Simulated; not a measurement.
# Al2O3: rattled cells

The task, for Al2O3: compute energies and forces of randomly disturbed cells.

Program: an electronic-structure code. Level of theory: DFT LDA, scalar-relativistic, plane waves, PAW. These are calculated values, not measurements.

1 further run of the same task is left out (set aside as unsound or not needed). Runs told in other sessions of the task aren't counted.

## (1) The system as given

Symmetry: Pnnm, No. 58, orthorhombic system. Conventional cell: a = 4.593 Å, b = 9.573 Å, c = 2.975 Å, α = 90.00°, β = 90.00°, γ = 90.00°. Around Al (site symmetry m) lie 4 O at 1.67 to 1.79 Å. O (site symmetry m) is surrounded by 3 Al at 1.78 to 1.79 Å. O (site symmetry 2/m) has 2 Al at 1.67 Å in its first shell of neighbours.

Structure file:

```xyz
10
Lattice="4.5926 0.0000 0.0000 0.0000 9.5731 0.0000 0.0000 0.0000 2.9746" Properties=species:S:1:pos:R:3 pbc="T T T"
Al    1.9008    3.1687    1.4873
Al    2.6918    6.4044    1.4873
Al    4.1971    1.6179    0.0000
Al    0.3955    7.9553    0.0000
O     3.3597    2.1318    1.4873
O     0.0000    0.0000    0.0000
O     3.5291    6.9184    0.0000
O     1.0634    2.6548    0.0000
O     1.2329    7.4413    1.4873
O     2.2963    4.7866    1.4873
```

It goes back to an entry of the Materials Project, which need not be the stable form.

It is the result of an earlier relaxation at this level (volume 13.08 Å³/atom; gap on the mesh: 3.47 eV).

## (2) The reference cell

The reference gives a free energy of -5397.7705 eV, pressure -0.03 GPa, largest force 0.003 eV/Å and gap on the mesh 3.47 eV. It was computed beforehand with the settings of the runs below.

## (3) The scan: rattled cells

All atoms are moved at random with no net shift, in some cells together with a random strain.

## (4) At rms move = 0.350 Å

Contents of input.yaml:

```yaml
crystal:
  lattice:
    - [4.5925857122, 0.0, 0.0]
    - [0.0, 9.5731211374, 0.0]
    - [0.0, 0.0, 2.9745879034]
  atoms:
    - { symbol: Al, position: [0.3407991006, 0.3409849504, 0.4051411238] }
    - { symbol: Al, position: [0.6128153936, 0.6978856177, 0.552693171] }
    - { symbol: Al, position: [0.9054758948, 0.1596759872, 0.0226508268] }
    - { symbol: Al, position: [0.1412877733, 0.8164286469, 0.0906512146] }
    - { symbol: O, position: [0.7716360916, 0.2297811194, 0.4862881216] }
    - { symbol: O, position: [-0.1011977075, -0.0006899795, 0.0405128357] }
    - { symbol: O, position: [0.7439347465, 0.7104878448, -0.0345790227] }
    - { symbol: O, position: [0.2867989077, 0.2692853068, -0.1356055702] }
    - { symbol: O, position: [0.2511307746, 0.7552727203, 0.5794104774] }
    - { symbol: O, position: [0.5473190248, 0.5208877859, 0.4928368219] }
basis:
  ecutwfc: 420
kpoints:
  mp_grid: { grid: [6, 4, 8] }
hamiltonian:
  xc: lda
scf:
  occupations: { method: gaussian, width: 0.05 }
output:
  forces: true
  stress: true
  eigenvalues: true
```

The run is started by

```bash
$ dft run input.yaml --threads 2 --pin off --max-ram 5120MiB --backend cpu --events-out ev --progress --plain --runs-dir out
```

What it wrote, shortened:

```text
Warning: RAYON_NUM_THREADS=2 ignored (pool sized by the plan → 2); use --threads N
[...]
Pseudopotentials: kind: paw
Pseudopotential: Al, paw, valence charge 3, recommended cutoff 420 eV (normal), Al.paw
Pseudopotential: O, paw, valence charge 6, recommended cutoff 420 eV (normal), O.paw
Functional definition: SPW92
[...]
Crystal: 10 atoms, lattice volume = 130.779 Å³
Basis set: ecut = 420 eV, 2557 PW (Γ)
Bands: 34, of which v1, the nominal top of the filled ones, is band 24 counted from 1 (23 counted from 0)
Symmetry: 1 space group operations
Space group: P1 (ITA 1), of the structure as read, at distance tolerance 5.1e-5 Å
k-points: 100 of 192 (time reversal used)
[...]
SCF iter   1: F=—  HF=-5387.988274 eV  |F-HF|=—  |Δ(HF+E_count)|=         —  Δρ=1.39e-2  dr2=2.41e-1  ethr=1.77e-3  ⟨swp⟩=6.6  Hψ=17513  notcnv=0  defer=78
[...]
SCF iter   9: F=-5387.918035 eV  HF=-5387.918035 eV  |F-HF|=4.51e-8  |Δ(HF+E_count)|=   2.81e-9  Δρ=9.31e-6  dr2=7.73e-8  ethr=2.08e-10  ⟨swp⟩=10.0  Hψ=14059  notcnv=0
[...]
SCF converged after 9 iterations
Free energy (F): -5387.918035 eV
[...]
E sigma→0 (E₀):  -5387.917614 eV
Entropy (-TS):   -0.000843 eV (-0.084 meV/atom)
Fermi energy:    5.156687 eV
[...]
--- Forces (eV/Å), atoms counted from 1 ---
  atom   1  Al     5.46536930     5.76570342    -4.65088045
  atom   2  Al    -7.97640460    -7.02658189   -19.09453849
  atom   3  Al    -0.05564262     5.85213181    -3.50963748
  atom   4  Al    -5.87552439     3.51561508    -2.18306534
  atom   5  O     -0.38962998     1.10903369     1.60979218
  atom   6  O      2.87197344    -9.52383280     0.39703695
  atom   7  O     10.95068883     5.32204845    20.44949666
  atom   8  O     -3.18147832    -3.14339966     7.14727056
[...]
--- Stress (GPa, compression-positive) ---
        0.980554      -1.355897      10.356510
       -1.355898      -0.466461       0.019270
       10.356508       0.019272      43.847401
  P = ⅓ Tr σ = 14.7872 GPa (147.872 kbar)
--- Band table (eV; the first three rows and the last of 100) ---
[...]
```

It took 6 s on 2 threads of AMD EPYC 9R45 (Zen 5), shared host; peak memory 0.63 GiB.

## (5) rms move = 0.151 Å

Contents of input.yaml:

```yaml
crystal:
  lattice:
    - [4.5825813242, -0.0634062617, 0.0600086114]
    - [-0.1321686437, 9.6241864942, 0.3890035287]
    - [0.0388671874, 0.1208723022, 3.0002139512]
  atoms:
    - { symbol: Al, position: [0.4118133114, 0.3256969325, 0.5033383969] }
    - { symbol: Al, position: [0.566630627, 0.6674498282, 0.4751971216] }
    - { symbol: Al, position: [0.9254777133, 0.1713729054, 0.0049415496] }
    - { symbol: Al, position: [0.099172787, 0.8383256293, 0.0325395776] }
    - { symbol: O, position: [0.7027029157, 0.2216114923, 0.515449475] }
    - { symbol: O, position: [-0.0061458658, -0.0016785868, -0.0547738708] }
    - { symbol: O, position: [0.792726784, 0.704443885, -0.0257550132] }
    - { symbol: O, position: [0.2022442706, 0.2780917365, 0.0141355027] }
    - { symbol: O, position: [0.2890923954, 0.7770479742, 0.4797501798] }
    - { symbol: O, position: [0.5162850613, 0.5176382034, 0.5551770809] }
basis:
  ecutwfc: 420
kpoints:
  mp_grid: { grid: [6, 4, 8] }
hamiltonian:
  xc: lda
scf:
  occupations: { method: gaussian, width: 0.05 }
output:
  forces: true
  stress: true
  eigenvalues: true
  write_density: true
  write_potential: true
  elf: true
  volumetric_format: npy
```

The run is started by

```bash
$ dft run input.yaml --threads 2 --pin off --max-ram 5120MiB --backend cpu --events-out ev --progress --plain --runs-dir out
```

What it wrote, shortened:

```text
Warning: RAYON_NUM_THREADS=2 ignored (pool sized by the plan → 2); use --threads N
[...]
Pseudopotentials: kind: paw
Pseudopotential: Al, paw, valence charge 3, recommended cutoff 420 eV (normal), Al.paw
Pseudopotential: O, paw, valence charge 6, recommended cutoff 420 eV (normal), O.paw
Functional definition: SPW92
[...]
Crystal: 10 atoms, lattice volume = 132.055 Å³
Basis set: ecut = 420 eV, 2553 PW (Γ)
Bands: 34, of which v1, the nominal top of the filled ones, is band 24 counted from 1 (23 counted from 0)
Symmetry: 1 space group operations
Space group: P1 (ITA 1), of the structure as read, at distance tolerance 5.1e-5 Å
k-points: 100 of 192 (time reversal used)
[...]
SCF iter   1: F=—  HF=-5394.718851 eV  |F-HF|=—  |Δ(HF+E_count)|=         —  Δρ=1.35e-2  dr2=2.29e-1  ethr=1.77e-3  ⟨swp⟩=6.8  Hψ=17857  notcnv=0  defer=79
[...]
SCF iter   8: F=-5394.650565 eV  HF=-5394.650565 eV  |F-HF|=1.04e-8  |Δ(HF+E_count)|=   1.82e-7  Δρ=6.44e-6  dr2=5.31e-8  ethr=2.08e-10  ⟨swp⟩=14.1  Hψ=26421  notcnv=0
[...]
SCF converged after 8 iterations
Free energy (F): -5394.650565 eV
[...]
E sigma→0 (E₀):  -5394.650565 eV
Fermi energy:    4.585458 eV
[...]
--- Forces (eV/Å), atoms counted from 1 ---
  atom   1  Al    -0.38593315     4.73952830    -0.05724533
  atom   2  Al     5.02130130     9.01158521    -0.68550375
  atom   3  Al    -4.43741365    -3.33104306     0.25088079
  atom   4  Al    -1.14647566    -3.37688004    -2.37300761
  atom   5  O      2.24249530    -1.31804744    -0.44192357
  atom   6  O     -0.38461570     2.87195757     0.01441776
  atom   7  O      0.01705996     2.09336632     0.11984998
  atom   8  O      3.67758108     2.37553559     0.52343962
[...]
--- Stress (GPa, compression-positive) ---
        4.508477       0.905238      -0.271633
        0.905238      12.752591      -7.361068
       -0.271632      -7.361066      -6.089634
  P = ⅓ Tr σ = 3.7238 GPa (37.238 kbar)
--- Band table (eV; the first three rows and the last of 100) ---
[...]
```

It took 8 s on 2 threads of AMD EPYC 9R45 (Zen 5), shared host; peak memory 0.64 GiB.

Density in a lattice plane of the grid's cell (edges 4.58 and 9.63 Å, at 0.515 of the third edge), which holds Al and O.

Ten even steps from ' ' (0.00 e/Å³) to '@' (5.99 e/Å³):
```
                        
                        
      ....              
    --%%%%::            
    --%%%%--            
      ....              
                        
          ......        
          --@@**..      
          ==@@##..      
          ..::..        
                        
                        
              ......    
              --%%%%::  
              --@@%%::  
                ....    
                        
                        
                        
```
Columns run along the first of these edges and rows up along the second, over one cell in 12 and 20 even steps from the bottom left corner. Atoms in the plane (fractional): Al at (0.41, 0.33), Al at (0.57, 0.67), O at (0.70, 0.22), O at (0.29, 0.78), O at (0.52, 0.52).

ELF in the same plane.

Values, 12 rows by 6 columns:
```
0.05 0.07 0.23 0.10 0.01 0.03
0.12 0.75 0.82 0.54 0.04 0.04
0.08 0.81 0.68 0.61 0.10 0.11
0.02 0.38 0.44 0.01 0.01 0.10
0.01 0.04 0.56 0.82 0.70 0.07
0.00 0.17 0.74 0.49 0.81 0.25
0.01 0.07 0.54 0.79 0.38 0.03
0.02 0.10 0.02 0.01 0.51 0.38
0.09 0.09 0.05 0.69 0.64 0.81
0.11 0.04 0.04 0.63 0.83 0.74
0.09 0.06 0.01 0.11 0.22 0.06
0.13 0.07 0.01 0.00 0.01 0.06
```
Columns run along the first of these edges and rows up along the second, over one cell in 6 and 12 even steps from the bottom left corner. Atoms in the plane (fractional): Al at (0.41, 0.33), Al at (0.57, 0.67), O at (0.70, 0.22), O at (0.29, 0.78), O at (0.52, 0.52).

Both are smooth fields of the valence electrons: close to the nuclei they are not physical.

Maxima of ELF outside the ion cores: 0.87 in the shell around O, 0.6 Å from O; 0.86 on the O–Al line, 0.7 Å from O.

## (6) rms move = 0.531 Å

Contents of input.yaml:

```yaml
crystal:
  lattice:
    - [4.6613257694, -0.0266496607, -0.0526380665]
    - [-0.0555504994, 9.6935131485, 0.0153362701]
    - [-0.0340933334, 0.0047653302, 2.995646337]
  atoms:
    - { symbol: Al, position: [0.4414747459, 0.311355481, 0.5220412477] }
    - { symbol: Al, position: [0.5394774078, 0.6903071985, 0.6776311073] }
    - { symbol: Al, position: [0.9704967494, 0.1951709051, -0.1838768393] }
    - { symbol: Al, position: [-0.012291772, 0.788329474, 0.1271151118] }
    - { symbol: O, position: [0.6715629305, 0.2266055092, 0.5350073209] }
    - { symbol: O, position: [0.0889613078, -0.0292152233, 0.0666404763] }
    - { symbol: O, position: [0.7733644906, 0.7514439905, 0.077668519] }
    - { symbol: O, position: [0.3070650258, 0.230374821, -0.1202559765] }
    - { symbol: O, position: [0.1918668452, 0.8109996864, 0.4329416842] }
    - { symbol: O, position: [0.5280222689, 0.5246281575, 0.3650873485] }
basis:
  ecutwfc: 420
kpoints:
  mp_grid: { grid: [6, 4, 8] }
hamiltonian:
  xc: lda
scf:
  occupations: { method: gaussian, width: 0.05 }
output:
  forces: true
  stress: true
  eigenvalues: true
```

The run is started by

```bash
$ dft run input.yaml --threads 2 --pin off --max-ram 5120MiB --backend cpu --events-out ev --progress --plain --runs-dir out
```

What it wrote, shortened:

```text
[...]
SCF converged after 9 iterations
Free energy (F): -5355.254296 eV
[...]
E sigma→0 (E₀):  -5355.253042 eV
Entropy (-TS):   -0.002508 eV (-0.251 meV/atom)
Fermi energy:    4.931839 eV
[...]
--- Forces (eV/Å), atoms counted from 1 ---
  atom   1  Al   -11.53635525    21.05084850    -9.82745272
  atom   2  Al    -3.56171132    -2.43012317    -2.56821448
  atom   3  Al    -2.31268162    -6.60987661     1.94076048
  atom   4  Al    96.12010591    40.76417609    -4.49444707
  atom   5  O     21.09709041   -12.23960683    -2.50560377
  atom   6  O     -2.35086795     4.84062342    -1.88505466
  atom   7  O   -114.62555542   -41.01999026   -15.46941676
  atom   8  O     -5.46335446    -1.92223863    10.34786037
[...]
--- Stress (GPa, compression-positive) ---
      200.827683      43.905292      33.802959
       43.905296      14.097086       3.119185
       33.802960       3.119189      34.485192
  P = ⅓ Tr σ = 83.1367 GPa (831.367 kbar)
--- Band table (eV; the first three rows and the last of 100) ---
[...]
```

It took 7.1 s on 2 threads of AMD EPYC 9R45 (Zen 5), shared host; peak memory 0.64 GiB.

## (7) Point rms move = 0.127 Å

Contents of input.yaml:

```yaml
crystal:
  lattice:
    - [4.5954679694, 0.0193509368, 0.0825130536]
    - [0.0403365061, 9.6954728466, -0.2852409475]
    - [0.0534431683, -0.0886308927, 2.9226030169]
  atoms:
    - { symbol: Al, position: [0.3970017943, 0.3269208458, 0.4984678547] }
    - { symbol: Al, position: [0.5996855985, 0.6726490513, 0.4495488013] }
    - { symbol: Al, position: [0.9461976372, 0.1740479359, 0.0211322441] }
    - { symbol: Al, position: [0.0812106622, 0.8371386604, -0.0245679837] }
    - { symbol: O, position: [0.7111690382, 0.2344319797, 0.5258836201] }
    - { symbol: O, position: [0.0172623588, 0.001023516, 0.0196883945] }
    - { symbol: O, position: [0.768353138, 0.7098846896, 0.0371457666] }
    - { symbol: O, position: [0.2316360694, 0.2694128549, -0.0068529128] }
    - { symbol: O, position: [0.2620298637, 0.7763262696, 0.4669130826] }
    - { symbol: O, position: [0.4854538396, 0.4981641967, 0.5126411327] }
basis:
  ecutwfc: 420
kpoints:
  mp_grid: { grid: [6, 4, 8] }
hamiltonian:
  xc: lda
scf:
  occupations: { method: gaussian, width: 0.05 }
output:
  forces: true
  stress: true
  eigenvalues: true
```

The run is started by

```bash
$ dft run input.yaml --threads 2 --pin off --max-ram 5120MiB --backend cpu --events-out ev --progress --plain --runs-dir out
```

What it wrote, shortened:

```text
Warning: RAYON_NUM_THREADS=2 ignored (pool sized by the plan → 2); use --threads N
[...]
Pseudopotentials: kind: paw
Pseudopotential: Al, paw, valence charge 3, recommended cutoff 420 eV (normal), Al.paw
Pseudopotential: O, paw, valence charge 6, recommended cutoff 420 eV (normal), O.paw
Functional definition: SPW92
[...]
Crystal: 10 atoms, lattice volume = 130.055 Å³
Basis set: ecut = 420 eV, 2531 PW (Γ)
Bands: 34, of which v1, the nominal top of the filled ones, is band 24 counted from 1 (23 counted from 0)
Symmetry: 1 space group operations
Space group: P1 (ITA 1), of the structure as read, at distance tolerance 5.1e-5 Å
k-points: 100 of 192 (time reversal used)
[...]
SCF iter   1: F=—  HF=-5395.097400 eV  |F-HF|=—  |Δ(HF+E_count)|=         —  Δρ=1.40e-2  dr2=2.43e-1  ethr=1.77e-3  ⟨swp⟩=6.5  Hψ=17571  notcnv=0  defer=89
[...]
SCF iter   8: F=-5395.025522 eV  HF=-5395.025522 eV  |F-HF|=2.22e-8  |Δ(HF+E_count)|=   2.14e-7  Δρ=8.10e-6  dr2=9.23e-8  ethr=2.08e-10  ⟨swp⟩=9.4  Hψ=16663  notcnv=0
[...]
SCF converged after 8 iterations
Free energy (F): -5395.025522 eV
[...]
E sigma→0 (E₀):  -5395.025522 eV
Fermi energy:    5.292894 eV
[...]
--- Forces (eV/Å), atoms counted from 1 ---
  atom   1  Al     1.35560316     3.25575178    -0.01909614
  atom   2  Al    -6.96724930    -5.94074019     9.85127135
  atom   3  Al    -5.68218041    -1.96367975    -0.22043063
  atom   4  Al     0.41947874    -2.95964859     0.84357735
  atom   5  O      3.63415983    -2.35294256     0.00524622
  atom   6  O     -0.77881308     2.50502888     0.05536935
  atom   7  O      6.00791550     4.61329307   -10.39581139
  atom   8  O      1.53027038     1.49606072     0.31053712
[...]
--- Stress (GPa, compression-positive) ---
        8.688798       4.470266     -11.366462
        4.470267      -3.610199      -2.965808
      -11.366461      -2.965809      13.909253
  P = ⅓ Tr σ = 6.3293 GPa (63.293 kbar)
--- Band table (eV; the first three rows and the last of 100) ---
[...]
```

Wall time 5.9 s (2 threads of AMD EPYC 9R45 (Zen 5), shared host); peak memory 0.62 GiB.

## (8) All points together

The scan, with free energies counted from the undisturbed cell:

| rms move (Å) | ΔE (meV/atom) | largest force (eV/Å) | shortest distance (Å) | pressure (GPa) | gap on the mesh (eV) |
| --- | --- | --- | --- | --- | --- |
| 0.000 | 0.0 | 0.00 | 1.67 | 0.0 | 3.47 |
| 0.127 | 274.5 | 13.45 | 1.48 | 6.3 | 2.04 |
| 0.151 | 312.0 | 15.65 | 1.46 | 3.7 | 2.61 |
| 0.350 | 985.2 | 23.80 | 1.37 | 14.8 | 0.00 |
| 0.531 | 4251.6 | 122.72 | 1.06 | 83.1 | 0.00 |

Where the gap reads zero, the mesh chosen for the insulator is on the coarse side.

## (9) Outcome

| quantity | value |
| --- | --- |
| costliest cell | 4251.6 meV/atom at an rms move of 0.531 Å |

In words: The cost runs from 274.5 to 4251.6 meV/atom. Energy over the square of the rms move lies between 8.1 and 17.2 eV/Å² per atom; a harmonic solid under isotropic random moves would keep it roughly constant, while strain and close contacts change it. The gap on the mesh, 3.47 eV at the start, reads zero at rms move = 0.350. The final runs have no spin polarisation, so a magnetic state may lie lower. Where forces pass 15 eV/Å atoms stand far too close, the PAW spheres overlap strongly and those numbers are rough.
